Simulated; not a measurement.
# Pt on Pt (111), part 4 of 4

This session takes Pt and sets out to compare the adsorption sites of Pt.

DFT PBE, scalar-relativistic, plane waves, PAW. The steps go on from the part before.

## 5. Pt put at a hollow (nearest Pt) site

File input.yaml:

```yaml
crystal:
  lattice:
    - [5.6145890043, 0.0, 0.0]
    - [-2.8072945021, 4.8623767095, 0.0]
    - [0.0, 0.0, 25.876439088]
  atoms:
    - { symbol: Pt, position: [0.3333333333, 0.1666666667, 0.3284841462] }
    - { symbol: Pt, position: [0.3333333333, 0.6666666667, 0.3284841462] }
    - { symbol: Pt, position: [0.8333333333, 0.1666666667, 0.3284841462] }
    - { symbol: Pt, position: [0.8333333333, 0.6666666667, 0.3284841462] }
    - { symbol: Pt, position: [0.6666666667, 0.3333333333, 0.4170645863] }
    - { symbol: Pt, position: [0.6666666667, 0.8333333333, 0.4170645863] }
    - { symbol: Pt, position: [0.1666666667, 0.3333333333, 0.4170645863] }
    - { symbol: Pt, position: [0.1666666667, 0.8333333333, 0.4170645863] }
    - { symbol: Pt, position: [0.0, 0.5, 0.5045505306] }
    - { symbol: Pt, position: [0.0, 0.0, 0.5045505306] }
    - { symbol: Pt, position: [0.5, 0.5, 0.5045505306] }
    - { symbol: Pt, position: [0.5, 0.0, 0.5045505306] }
    - { symbol: Pt, position: [0.3333333333, 0.6666666667, 0.5934217141] }
    - { symbol: Pt, position: [0.3333333333, 0.1666666667, 0.5934217141] }
    - { symbol: Pt, position: [0.8333333333, 0.6666666667, 0.5934217141] }
    - { symbol: Pt, position: [0.8333333333, 0.1666666667, 0.5934217141] }
    - { symbol: Pt, position: [0.1666666667, 0.3333333333, 0.6784411402] }
basis:
  ecutwfc: 420
kpoints:
  mp_grid: { grid: [6, 6, 1] }
hamiltonian:
  xc: pbe
scf:
  occupations: { method: gaussian, width: 0.1 }
output:
  forces: true
  eigenvalues: true
relax:
  adjacent_minimum: "off"
  f_tol: 0.03
  max_steps: 70
  constraints: [{ sites: [0, 1, 2, 3, 4, 5, 6, 7] }]
efield:
  axis: 3
  dipole_correction: true
```

Started as:

```bash
$ dft run input.yaml --threads 4 --pin off --max-ram 10240MiB --backend cpu --events-out ev --progress --plain --runs-dir out
```

Standard output:

```text
Warning: RAYON_NUM_THREADS=4 ignored (pool sized by the plan → 4); use --threads N
Engine: dft, aarch64-unknown-linux-gnu
Pseudopotentials: kind: paw
Pseudopotential: Pt, paw, valence charge 18, recommended cutoff 420 eV (normal), Pt.paw
Functional definition: PBE
  parameter kappa = 0.804
  parameter beta = 0.06672455060314922
  exchange = pbe_x(kappa = kappa, mu = beta*pi^2/3)
  correlation = pbe_c(beta = beta)
Crystal: 17 atoms, lattice volume = 706.433 Å³
Basis set: ecut = 420 eV, 13779 PW (Γ), exchange–correlation on 80×80×360 points (8 copies of the dense FFT grid, shifted against one another)
Bands: 184, of which v1, the nominal top of the filled ones, is band 153 counted from 1 (152 counted from 0)
Symmetry: 6 space group operations
Space group: P3m1 (ITA 156), of the structure as read, at distance tolerance 8.9e-5 Å
k-points: 7 of 36 (time reversal used)
Non-local potential: Pt, projectors of the file, l = 0: 3, l = 1: 2, l = 2: 2, l = 3: 1
PAW form: soft (Blöchl's): semilocal exchange-correlation on the pseudo side does not see the compensation charge
PAW one-centre angular grid: Pt, 590 points (default); XC on 64 Gauss nodes
Initial density: superposition of atomic densities (neutral atoms: chi_scale 0, normalization atom), corrected by the library's trained network
Initial wavefunctions: pseudopotential atomic-orbital guess
Functional: x = pbe(κ = 0.804, μ = 0.2195149727645171), c = pbe(β = 0.06672455060314922)
SCF iter   1: F=—  HF=-212884.874288 eV  |F-HF|=—  |Δ(HF+E_count)|=         —  Δρ=8.81e-3  dr2=4.84e0  ethr=1.77e-3  p=0.107 e·Å  D=2.73e-2 V/Å  ΔV_dip=-0.71 eV  dr2_dipole=1.20e0  V_vac-E_F(+/−)=4.49/5.19 eV  ⟨swp⟩=7.7  Hψ=5324  notcnv=0  defer=65
efield: sawtooth ramp at fractional position 0.9535 (placed from the atoms, in the widest stretch of the axis that holds none; the zero of the levels goes with the place), width 0.1000; the density the first Hamiltonian is built on has a dipole p = 0.107 e·Å; the dipole correction subtracts the counter field D = 2.73e-2 V/Å, which shifts the + side's vacuum level by -0.71 eV against the − side's; the planar-averaged density in the ramp window peaks in size at 9.9e-6 e/Å³
preconditioner: auto → LDOS  [metal: Δε(μ)=0.019 eV  Ē_g=6.887 eV  σ=0.100 eV  W_gap=0.11  n_scr=162 (ndim 8)  ℏωp=18.2 eV  f_vac=0.566  D(μ)=31.08/eV (n_scr^D=292)  β→1.0]
SCF iter   2: F=—  HF=-212884.813333 eV  |F-HF|=—  |Δ(HF+E_count)|=   6.10e-2  Δρ=3.73e-3  dr2=3.69e-1  ethr=1.58e-3  p=0.170 e·Å  D=4.34e-2 V/Å  ΔV_dip=-1.12 eV  dr2_dipole=7.45e-2  V_vac-E_F(+/−)=4.59/5.71 eV  ⟨swp⟩=1.9  Hψ=1491  notcnv=0  defer=104
SCF iter   3: F=—  HF=-212884.813377 eV  |F-HF|=—  |Δ(HF+E_count)|=   4.39e-5  Δρ=2.20e-3  dr2=1.62e-1  ethr=1.21e-4  p=0.150 e·Å  D=3.84e-2 V/Å  ΔV_dip=-0.99 eV  dr2_dipole=9.64e-3  V_vac-E_F(+/−)=4.59/5.59 eV  ⟨swp⟩=2.0  Hψ=1794  notcnv=0  defer=115
SCF iter   4: F=—  HF=-212884.799254 eV  |F-HF|=—  |Δ(HF+E_count)|=   1.41e-2  Δρ=7.86e-4  dr2=9.65e-3  ethr=5.28e-5  p=0.166 e·Å  D=4.25e-2 V/Å  ΔV_dip=-1.10 eV  dr2_dipole=2.88e-4  V_vac-E_F(+/−)=4.61/5.71 eV  ⟨swp⟩=2.0  Hψ=1730  notcnv=0  defer=115
SCF iter   5: F=—  HF=-212884.798279 eV  |F-HF|=—  |Δ(HF+E_count)|=   9.74e-4  Δρ=3.72e-4  dr2=3.85e-3  ethr=3.15e-6  p=0.163 e·Å  D=4.16e-2 V/Å  ΔV_dip=-1.08 eV  dr2_dipole=1.94e-4  V_vac-E_F(+/−)=4.61/5.69 eV  ⟨swp⟩=2.9  Hψ=2179  notcnv=0  defer=108
SCF iter   6: F=—  HF=-212884.798272 eV  |F-HF|=—  |Δ(HF+E_count)|=   7.08e-6  Δρ=1.97e-4  dr2=1.49e-3  ethr=1.26e-6  p=0.162 e·Å  D=4.15e-2 V/Å  ΔV_dip=-1.07 eV  dr2_dipole=2.17e-5  V_vac-E_F(+/−)=4.61/5.68 eV  ⟨swp⟩=1.0  Hψ=1171  notcnv=0  defer=107
SCF iter   7: F=—  HF=-212884.798266 eV  |F-HF|=—  |Δ(HF+E_count)|=   5.97e-6  Δρ=8.14e-5  dr2=1.59e-4  ethr=4.87e-7  p=0.162 e·Å  D=4.15e-2 V/Å  ΔV_dip=-1.07 eV  dr2_dipole=1.12e-6  V_vac-E_F(+/−)=4.61/5.69 eV  ⟨swp⟩=1.0  Hψ=1151  notcnv=0  defer=107
SCF iter   8: F=—  HF=-212884.798285 eV  |F-HF|=—  |Δ(HF+E_count)|=   1.89e-5  Δρ=3.10e-5  dr2=3.38e-5  ethr=5.18e-8  p=0.162 e·Å  D=4.16e-2 V/Å  ΔV_dip=-1.08 eV  dr2_dipole=5.90e-7  V_vac-E_F(+/−)=4.61/5.69 eV  ⟨swp⟩=2.0  Hψ=1626  notcnv=0  defer=107
SCF iter   9: F=-212884.798284 eV  HF=-212884.798286 eV  |F-HF|=2.73e-6  |Δ(HF+E_count)|=   1.18e-6  Δρ=1.79e-5  dr2=4.55e-6  ethr=7.35e-9  p=0.162 e·Å  D=4.15e-2 V/Å  ΔV_dip=-1.07 eV  dr2_dipole=1.51e-9  V_vac-E_F(+/−)=4.61/5.69 eV  ⟨swp⟩=14.4  Hψ=5859  notcnv=0
SCF 1 converged in 9 iterations: F = -212884.798284 eV  dr2 = 4.55e-6
relax step   1: F+E_penalty+E_count = -212884.79828370 eV  Δ(F+E_penalty+E_count) = +0.000e0 eV  max|allowed force component| = 2.141e0 eV/Å  Δτ_max = 0.0000 Å  (9 SCF iters, dr2 threshold 2.25e-5 eV, accepted)
[... 14 lines left out ...]
relax step   2: F+E_penalty+E_count = -212885.11237134 eV  Δ(F+E_penalty+E_count) = -3.141e-1 eV  max|allowed force component| = 3.312e-1 eV/Å  Δτ_max = 0.1949 Å  (8 SCF iters, dr2 threshold 1.00e-4 eV, accepted)
[... 10 lines left out ...]
relax step   3: F+E_penalty+E_count = -212885.12522113 eV  Δ(F+E_penalty+E_count) = -1.285e-2 eV  max|allowed force component| = 1.231e-1 eV/Å  Δτ_max = 0.0323 Å  (7 SCF iters, dr2 threshold 6.86e-6 eV, accepted)
[... 9 lines left out ...]
relax step   4: F+E_penalty+E_count = -212885.12635826 eV  Δ(F+E_penalty+E_count) = -1.137e-3 eV  max|allowed force component| = 7.527e-3 eV/Å  Δτ_max = 0.0087 Å  (6 SCF iters, dr2 threshold 9.46e-7 eV, accepted)
[... 7 lines left out ...]
relax step   5: F+E_penalty+E_count = -212885.12635846 eV  Δ(F+E_penalty+E_count) = -1.951e-7 eV  max|allowed force component| = 7.704e-3 eV/Å  Δτ_max = 0.0000 Å  (3 SCF iters, accepted)
SCF converged after 3 iterations
Free energy (F): -212885.126358 eV
Harris-Foulkes:  -212885.126358 eV  (|F-HF|=5.65e-9)
Internal energy: -212884.968513 eV  (E = F + TS)
E sigma→0 (E₀):  -212885.047436 eV
Entropy (-TS):   -0.157845 eV (-9.285 meV/atom)
Fermi energy:    5.185135 eV
Dipole field:    D = 0.045786 V/Å  (p = 0.178748 e·Å, saw-weighted, corrected)
Work function:   Φ+ = 4.4934 eV   Φ− = 5.6782 eV
Levels:          The Fermi level and band energies are counted from a zero that moves with the ramp; work functions are not
--- Per-component energies (eV) ---
  E_band       = -7621.150299
  E_kinetic    = 10818.188733
  E_local      = -548717.037055  (includes V_loc(G=0)·N_el)
  E_nonlocal   = 3402.898755
  E_hartree    = 268448.896578
  E_xc         = -4435.686860
  E_vxc        = -5127.762278  (∫ρ·V_xc dr)
  E_paw        = -160718.841054  (= ΣΔE_a)
  E_vpaw       = -4906.153884  (= ΣTr[D̂ρ^β])
  E_aug_tail   = 0.003447  (compensation charges beyond the density's cutoff)
  E_efield     = 0.004092  (sawtooth field / dipole correction)
  E_vefield    = 10.878390  (∫n·V_field dr)
  E_ewald      = 218316.604850
  E_smearing   = -0.157845  (= −TS)
  E_closure    = 0.000000  (closes the sum)
  Σ components = -212885.126358   (vs F -212885.126358, Δ=0.00e0)
--- Forces (eV/Å), atoms counted from 1 ---
  atom   1  Pt     0.00545338    -0.00314851    -0.01950193
  atom   2  Pt     0.00000000     0.00629702    -0.01950193
  atom   3  Pt    -0.00545338    -0.00314851    -0.01950193
  atom   4  Pt     0.00000000     0.00000000    -0.32292616
  atom   5  Pt    -0.00000000    -0.01495320     0.11642568
  atom   6  Pt    -0.01294986     0.00747660     0.11642568
  atom   7  Pt    -0.00000000     0.00000000     0.02420418
  atom   8  Pt     0.01294986     0.00747660     0.11642568
  atom   9  Pt     0.00019622    -0.00011329     0.00686410
  atom  10  Pt     0.00000000     0.00022658     0.00686410
  atom  11  Pt    -0.00019622    -0.00011329     0.00686410
  atom  12  Pt    -0.00000000     0.00000000    -0.00245421
  atom  13  Pt    -0.00000000    -0.00300267     0.00089178
  atom  14  Pt    -0.00260039     0.00150134     0.00089178
  atom  15  Pt     0.00000000     0.00000000    -0.00512198
  atom  16  Pt     0.00260039     0.00150134     0.00089178
  atom  17  Pt     0.00000000     0.00000000    -0.00770418
  max |Σ_I F_I| component: 3.66e-5 eV/Å
--- Band table (eV; the first three rows and the last of 7) ---
  k-point 0: bands = ["-93.3767", "-93.2074", "-93.1543", "-93.1400", "-93.1400", "-93.1377", "-93.1257", "-93.1257", "-93.1230", "-93.1083", "-93.1083", "-92.7099", "-92.6955", "-92.6955", "-92.6616", "-92.5917", "-91.9415", "-47.7335", "-47.6711", "-47.6711", "-47.5820", "-47.5713", "-47.5713", "-47.5710", "-47.5555", "-47.4699", "-47.4699", "-47.4577", "-47.4004", "-47.4004", "-47.3836", "-47.3836", "-47.3805", "-47.3393", "-47.3393", "-47.3287", "-47.3211", "-47.3097", "-47.3097", "-47.2869", "-47.2869", "-47.2706", "-47.2443", "-47.2443", "-47.2344", "-47.2109", "-47.2109", "-47.1892", "-47.1658", "-47.1356", "-47.1356", "-47.1240", "-47.1240", "-46.9406", "-46.9373", "-46.9373", "-46.9191", "-46.9191", "-46.8306", "-46.8306", "-46.7215", "-46.6987", "-46.6987", "-46.6882", "-46.5628", "-46.3918", "-46.1135", "-46.1135", "-4.1649", "-2.9627", "-1.9878", "-1.5977", "-1.4265", "-1.3912", "-1.3912", "-1.2510", "-1.2510", "-1.2085", "-0.9201", "-0.8333", "-0.8333", "-0.7074", "-0.6464", "-0.6464", "-0.4441", "-0.4077", "-0.4077", "0.1952", "0.2488", "0.2488", "1.0148", "1.1351", "1.1351", "1.4067", "1.4707", "1.4707", "1.4880", "1.5028", "1.5028", "1.5428", "1.6785", "1.6785", "1.7944", "1.7944", "1.9236", "2.0124", "2.0124", "2.0600", "2.1580", "2.1580", "2.2985", "2.2985", "2.3834", "2.7261", "2.7261", "2.7836", "2.8876", "2.8876", "2.9790", "3.2847", "3.2847", "3.4523", "3.5713", "3.5713", "3.6773", "3.7992", "3.7992", "4.0681", "4.0681", "4.0792", "4.2790", "4.2790", "4.5261", "4.5345", "4.5345", "4.8160", "4.8160", "5.0041", "5.0461", "5.0461", "5.0777", "5.0964", "5.0964", "5.2290", "5.2290", "5.2416", "5.2416", "5.2640", "5.3817", "5.4116", "5.4116", "5.4410", "5.5284", "5.5880", "5.5880", "5.7361", "5.7558", "5.7558", "6.1577", "6.1656", "6.1656", "7.3737", "7.5788", "7.5936", "7.5936", "7.8156", "7.8156", "7.8603", "8.1089", "8.1948", "8.1948", "9.8455", "10.0585", "10.0585", "10.4774", "10.7058", "11.0049", "11.0049", "11.0493", "11.1358", "11.3845", "11.3845", "11.5405", "12.3086"]
[... 3 lines left out ...]
--- Relaxed structure (5 steps of the walk, 5 accepted, 0 SCFs on fresh bases) ---
  F+E_penalty+E_count = -212885.12635846 eV   max|allowed force component| = 7.704e-3 eV/Å
  atoms:
    - { symbol: Pt, position: [0.33333333333333337, 0.16666666666666669, 0.32848414620000005] }
    - { symbol: Pt, position: [0.33333333333333337, 0.6666666666666667, 0.32848414620000005] }
    - { symbol: Pt, position: [0.8333333333333335, 0.16666666666666669, 0.32848414620000005] }
    - { symbol: Pt, position: [0.8333333333333335, 0.6666666666666669, 0.32848414620000005] }
    - { symbol: Pt, position: [0.6666666666666669, 0.33333333333333337, 0.41706458630000004] }
    - { symbol: Pt, position: [0.6666666666666667, 0.8333333333333334, 0.41706458630000004] }
    - { symbol: Pt, position: [0.1666666666666667, 0.3333333333333334, 0.41706458630000004] }
    - { symbol: Pt, position: [0.16666666666666666, 0.8333333333333334, 0.41706458630000004] }
    - { symbol: Pt, position: [0.00016756612667884196, 0.4998324338733213, 0.5042746133834742] }
    - { symbol: Pt, position: [0.00016756612667879144, 0.0003351322533575394, 0.5042746133834742] }
    - { symbol: Pt, position: [0.4996648677466424, 0.4998324338733212, 0.5042746133834742] }
    - { symbol: Pt, position: [0.5000000000000001, -2.6122894697442645e-17, 0.507901990495315] }
    - { symbol: Pt, position: [0.33766217302052126, 0.6753243460410424, 0.5943330813043094] }
    - { symbol: Pt, position: [0.3376621730205212, 0.1623378269794789, 0.5943330813043094] }
    - { symbol: Pt, position: [0.8333333333333335, 0.6666666666666669, 0.5930267925470135] }
    - { symbol: Pt, position: [0.8246756539589581, 0.1623378269794789, 0.5943330813043094] }
    - { symbol: Pt, position: [0.1666666666666667, 0.3333333333333334, 0.6702004714676729] }
```

It took 4 min on 4 threads of Arm Neoverse N1, shared host; peak memory 2.7 GiB.

Relaxation path:

```
step  energy from step 1 (eV/cell)  largest force component (eV/Å)
   1                        0.0000                          2.1409
   2                       -0.3141                          0.3312
   3                       -0.3269                          0.1231
   4                       -0.3281                          0.0075
   5                       -0.3281                          0.0077
```

Step 1 is the start.

This gives work function 4.49 eV (top face), 5.68 eV (bottom face); dipole along +c 0.179 e·Å per cell.

Plane-averaged electrostatic potential energy of an electron across the slab, counted from the Fermi level:

(z (Å), V (eV)): (2.59, 5.68), (2.88, 5.68), (3.45, 5.68), (3.74, 5.68), (4.31, 5.68), (4.60, 5.68), (5.18, 5.67), (5.46, 5.66), (6.04, 5.61), (6.33, 5.52), (6.90, 4.88), (7.19, 3.86), (7.76, -5.07), (8.05, -14.97), (8.63, -22.62), (8.91, -16.32), (9.49, -0.48), (9.78, -0.39), (10.06, -6.24), (10.64, -22.53), (10.93, -22.78), (11.50, -6.92), (11.79, -0.80), (12.36, -6.98), (12.65, -16.44), (13.23, -22.50), (13.51, -15.84), (14.09, -0.53), (14.38, -0.62), (14.95, -16.36), (15.24, -22.71), (15.81, -15.54), (16.10, -5.84), (16.39, 0.21), (16.96, -0.61), (17.25, -1.68), (17.83, 0.15), (18.11, 2.35), (18.69, 4.13), (18.98, 4.33), (19.55, 4.46), (19.84, 4.48), (20.41, 4.49), (20.70, 4.49), (21.28, 4.49), (21.56, 4.49), (22.14, 4.49), (22.43, 4.49), (23.00, 4.49), (23.29, 4.49)

## 6. Pt: energies by site

The adsorption energy counts from the clean slab and the free Pt (-12517.475 eV, from a separate run in a box, with its spin free); negative means bound. Places are fractions of a and b; there is one adsorbate per 27.3 Å². Heights count from the highest slab atom, and bonded means within 1.25 times the sum of covalent radii.

```tsv
start	ends at	E_ads (eV)	height (Å)	shortest contact (Å)	Δφ, top (eV)	Δ dipole (e·Å)
top (Pt) at (0.33, 0.67)	(0.33, 0.67), 1 bonded	-2.75	2.18	Pt–Pt 2.42	-0.86	+0.126
hollow (nearest Pt) at (0.00, 0.00)	(0.00, 0.00), 3 bonded	-4.09	2.00	Pt–Pt 2.59	-1.19	+0.173
bridge (Pt-Pt) at (0.08, 0.17)	(0.17, 0.33), 3 bonded	-4.26	1.96	Pt–Pt 2.57	-1.22	+0.179
hollow (nearest Pt) at (0.17, 0.33)	(0.17, 0.33), 3 bonded	-4.26	1.96	Pt–Pt 2.57	-1.22	+0.179
```

## 7. Summary of results

The summary covers parts 1 to 4.

| quantity | value |
| --- | --- |
| Pt: lowest end | E_ads -4.26 eV, from the hollow (nearest Pt) start, 3 bonded, 1.96 Å high |

In words: The strongest binding of Pt is 4.26 eV, a strong chemical bond when counted from the free atom, not from the element's molecule or solid; the ends span 1.51 eV. It lowers the work function by 1.22 eV, as a dipole layer with its positive end outwards does. The slab runs have no spin polarisation, while the free adsorbate has its spin; a moment that survived on the surface would lower E_ads. A start on a symmetric site keeps its symmetry, so an end may be a saddle point and not a minimum. The runs treat Pt without spin-orbit coupling.
